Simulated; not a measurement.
# GeNH₄ (quartet): one geometry, many settings at distance Ge1–H5 along a hydrogen transfer = 1.591 Å

Aim: run GeNH₄ (quartet) at one geometry under a spread of methods and options, and see what each costs and gives.

Method: the settings change from run to run; program: unnamed code, Gaussian basis.

10 further runs of the same task are left out: 2 for a mislabelled method, 8 that didn't finish.

## Step 1: What is computed

The geometry derives from fragments relaxed apart (PBE0/def2-TZVP) and kept rigid, so it is no stationary point. A hydrogen atom is moved between rigid fragments. No spin-orbit coupling is included. The filled d shell of Ge may be among the frozen orbitals whatever the setting's name suggests; the logs give the count.

6 atoms, charge 0, spin multiplicity 4.

Atoms are counted from 1 here; the program's logs count them from 0.

Bond lengths: Ge1–H2 1.534 Å, Ge1–H3 1.534 Å, Ge1–H4 1.534 Å, Ge1–H5 1.591 Å. Angles: H2–Ge1–H3 109.5°, H2–Ge1–H4 109.5°, H2–Ge1–H5 109.5°, H3–Ge1–H4 109.5°, H3–Ge1–H5 109.5°, H4–Ge1–H5 109.5°.

## Step 2: CCSD on UHF/STO-3G

Contents of in.yaml:

```yaml
crystal:
  periodic: [false, false, false]
  atoms:
    - {symbol: Ge, position_ang: [-0.459238, 0.000000, 0.000000]}
    - {symbol: H, position_ang: [-0.970688, 1.446599, 0.000000]}
    - {symbol: H, position_ang: [-0.970688, -0.723300, 1.252792]}
    - {symbol: H, position_ang: [-0.970688, -0.723299, -1.252792]}
    - {symbol: H, position_ang: [1.131762, 0.000000, 0.000000]}
    - {symbol: N, position_ang: [2.509762, 0.000000, 0.000000]}
basis:
  gaussian: {orbitals: STO-3G}
magnetization: {spin_polarized: true, initial_magnetization: 3}
hamiltonian: {pseudopotentials: {relativity: none}}
correlation: {method: ccsd, electrons: valence}
scf: {lower_state_search: full}
output: {forces: true}
```

Command:

```bash
> dft run in.yaml --threads 1 --pin off --events-out ev --progress --plain --max-ram 2393MiB
```

Standard output, shortened:

```text
Functional definition: HF
  name "HF"
  cite "Fock, Z. Phys. 61, 126 (1930) doi:10.1007/BF01340294"
  parent pbe
[...]
299 factors; integrals over basis functions are off by at most 3.8e-5 eV
[...]
mean field -57354.51427205 eV, -2107.7395232119 hartree, gradient 8.9e-7 eV, S^2 3.768087; 2 other end points of the search recorded, 0 dependent functions left out
10 core orbitals not correlated: weight in the atoms' cores, before any rotation towards them, 1.000 or more for the frozen orbitals, at most 0.000 for the correlated occupied ones
reference -57354.51427205 eV, -2107.7395232119 hartree; 13, 10 occupied and 4, 7 virtual orbitals, 299 factors
second order -1.27578414 eV of doubles, -0.00000000 eV of singles
cycle   1  -1.68601458 eV  change   -4.1e-1 eV  update   5.5e-2
[...]
cycle  12  -1.94702279 eV  change    1.1e-6 eV  update   2.7e-6
[...]
Total energy: -57356.46129484 eV, -2107.8110749795 hartree
Atom 0 at    -0.459238     0.000000     0.000000 Å, force    -1.224130    -0.000004    -0.000000 eV/Å
Atom 1 at    -0.970688     1.446599     0.000000 Å, force     0.426189    -1.402409     0.000000 eV/Å
Atom 2 at    -0.970688    -0.723300     1.252792 Å, force     0.426190     0.701206    -1.214528 eV/Å
Atom 3 at    -0.970688    -0.723299    -1.252792 Å, force     0.426190     0.701206     1.214528 eV/Å
Atom 4 at     1.131762     0.000000     0.000000 Å, force    -3.361964    -0.000000     0.000000 eV/Å
Atom 5 at     2.509762     0.000000     0.000000 Å, force     3.307525     0.000000    -0.000000 eV/Å
Dipole moment:     0.051541    -0.000000     0.000000 e Å
```

It took 0.84 s on 1 thread of Arm Neoverse V2, shared host.

From the report: ⟨S²⟩ of the determinant 3.768 (pure quartet: 3.75); correlation -1.9470 eV; T1 0.004; largest double amplitude 0.08.

## Step 3: BCCD(T) on ROHF/6-31G*

Changes to in.yaml since step 2:

```diff
@@ -10,7 +10,4 @@
 basis:
-  gaussian: {orbitals: STO-3G}
-magnetization: {spin_polarized: true, initial_magnetization: 3}
-hamiltonian: {pseudopotentials: {relativity: none}}
-correlation: {method: ccsd, electrons: valence}
-scf: {lower_state_search: full}
-output: {forces: true}
+  gaussian: {orbitals: "6-31G*"}
+magnetization: {spin_polarized: false, initial_magnetization: 3}
+correlation: {method: bccd_t, electrons: outside_noble_gas, diis_vectors: 2}
```

Same command.

Standard output, shortened:

```text
Functional definition: HF
  name "HF"
  cite "Fock, Z. Phys. 61, 126 (1930) doi:10.1007/BF01340294"
  parent pbe
[...]
573 factors; integrals over basis functions are off by at most 1.1e-3 eV
[...]
mean field -58006.67428865 eV, -2131.7059617718 hartree, gradient 2.2e-6 eV, S^2 3.750000; 0 other end points of the search recorded, 0 dependent functions left out
[...]
15 core orbitals not correlated: weight in the atoms' cores, before any rotation towards them, 0.999 or more for the frozen orbitals, at most 0.000 for the correlated occupied ones
reference -58006.67428865 eV, -2131.7059617718 hartree; 8, 5 occupied and 35, 38 virtual orbitals, 573 factors
second order -4.63865856 eV of doubles, -0.12404325 eV of singles
cycle   1  -5.62699881 eV  change   -8.6e-1 eV  update   7.4e-2
[...]
cycle  14  -5.95221554 eV  change   -2.4e-6 eV  update   8.1e-6
perturbative correction -0.11429453 eV, -0.0042002466 hartree
Total energy: -58012.74079872 eV, -2131.9289019049 hartree
```

Run time: 2.4 s. Hardware: 1 thread of Arm Neoverse V2, shared host.

From the report: correlation -6.0665 eV; largest double amplitude 0.05.

## Step 4: CCSD on UHF/cc-pVDZ

Changes to in.yaml since step 3:

```diff
@@ -10,4 +10,5 @@
 basis:
-  gaussian: {orbitals: "6-31G*"}
-magnetization: {spin_polarized: false, initial_magnetization: 3}
-correlation: {method: bccd_t, electrons: outside_noble_gas, diis_vectors: 2}
+  gaussian: {orbitals: cc-pVDZ}
+magnetization: {spin_polarized: true, initial_magnetization: 3}
+correlation: {method: ccsd, electrons: valence, diis_vectors: 12}
+scf: {omitted_lower_state_checks: [cluster_reference]}
```

The command is unchanged.

Standard output, shortened:

```text
Functional definition: HF
  name "HF"
  cite "Fock, Z. Phys. 61, 126 (1930) doi:10.1007/BF01340294"
  parent pbe
[...]
635 factors; integrals over basis functions are off by at most 1.3e-3 eV
[...]
mean field -58014.23320703 eV, -2131.9837468988 hartree, gradient 8.2e-6 eV, S^2 3.777423; 0 other end points of the search recorded, 0 dependent functions left out
10 core orbitals not correlated: weight in the atoms' cores, before any rotation towards them, 1.000 or more for the frozen orbitals, at most 0.000 for the correlated occupied ones
reference -58014.23320703 eV, -2131.9837468988 hartree; 13, 10 occupied and 38, 41 virtual orbitals, 635 factors
second order -5.95088151 eV of doubles, -0.00000000 eV of singles
cycle   1  -6.83583113 eV  change   -8.8e-1 eV  update   7.0e-2
[...]
cycle  10  -7.20573565 eV  change    8.1e-6 eV  update   9.6e-6
Total energy: -58021.43894268 eV, -2132.2485527998 hartree
Checks for a lower state left out: cluster_reference
```

Run time: 2.3 s. Hardware: 1 thread of Arm Neoverse V2, shared host.

From the report: ⟨S²⟩ of the determinant 3.777 (pure quartet: 3.75); correlation -7.2057 eV; T1 0.012; largest double amplitude 0.04.

## Step 5: CCSD(T) on ROHF/def2-mTZVP

Changes to in.yaml since step 4:

```diff
@@ -10,5 +10,5 @@
 basis:
-  gaussian: {orbitals: cc-pVDZ}
-magnetization: {spin_polarized: true, initial_magnetization: 3}
-correlation: {method: ccsd, electrons: valence, diis_vectors: 12}
-scf: {omitted_lower_state_checks: [cluster_reference]}
+  gaussian: {orbitals: def2-mTZVP}
+magnetization: {spin_polarized: false, initial_magnetization: 3}
+correlation: {method: ccsd_t, electrons: outside_noble_gas}
+scf: {lower_state_search: light}
```

Launched as before.

Standard output, shortened:

```text
Functional definition: HF
  name "HF"
  cite "Fock, Z. Phys. 61, 126 (1930) doi:10.1007/BF01340294"
  parent pbe
[...]
639 factors; integrals over basis functions are off by at most 9.6e-4 eV
[...]
mean field -58014.97888383 eV, -2132.0111500156 hartree, gradient 3.4e-6 eV, S^2 3.750000; 0 other end points of the search recorded, 0 dependent functions left out
[...]
15 core orbitals not correlated: weight in the atoms' cores, before any rotation towards them, 0.999 or more for the frozen orbitals, at most 0.000 for the correlated occupied ones
reference -58014.97888383 eV, -2132.0111500156 hartree; 8, 5 occupied and 44, 47 virtual orbitals, 639 factors
second order -4.93470722 eV of doubles, -0.12875295 eV of singles
cycle   1  -5.88149278 eV  change   -8.1e-1 eV  update   7.5e-2
[...]
cycle  10  -6.26773919 eV  change    5.9e-6 eV  update   1.4e-5
perturbative correction -0.13468728 eV, -0.0049496661 hartree
Total energy: -58021.38131030 eV, -2132.2464348486 hartree
```

Wall time 2.5 s (1 thread of Arm Neoverse V2, shared host).

From the report: correlation -6.4024 eV; T1 0.030; largest double amplitude 0.04.

## Step 6: All runs side by side

| level | correlated | functions | energy (eV) | time |
| --- | --- | --- | --- | --- |
| CCSD on UHF/STO-3G | valence | 27 | -57356.4613 | 0.84 s |
| BCCD(T) on ROHF/6-31G* | outside noble gas | 58 | -58012.7408 | 2.4 s |
| CCSD on UHF/cc-pVDZ | valence | 61 | -58021.4389 | 2.3 s |
| CCSD(T) on ROHF/def2-mTZVP | outside noble gas | 67 | -58021.3813 | 2.5 s |

## Step 7: What came out

| quantity | value |
| --- | --- |
| runs | 4 |
| quickest | CCSD on UHF/STO-3G, 0.84 s |
| slowest | CCSD(T) on ROHF/def2-mTZVP, 2.5 s |

What this shows: Total energies in different bases, with other cores or another treatment of relativity can't be set against each other. CCSD(T) on ROHF/def2-mTZVP took 3 times as long as CCSD on UHF/STO-3G; the jobs differ in more than the method.
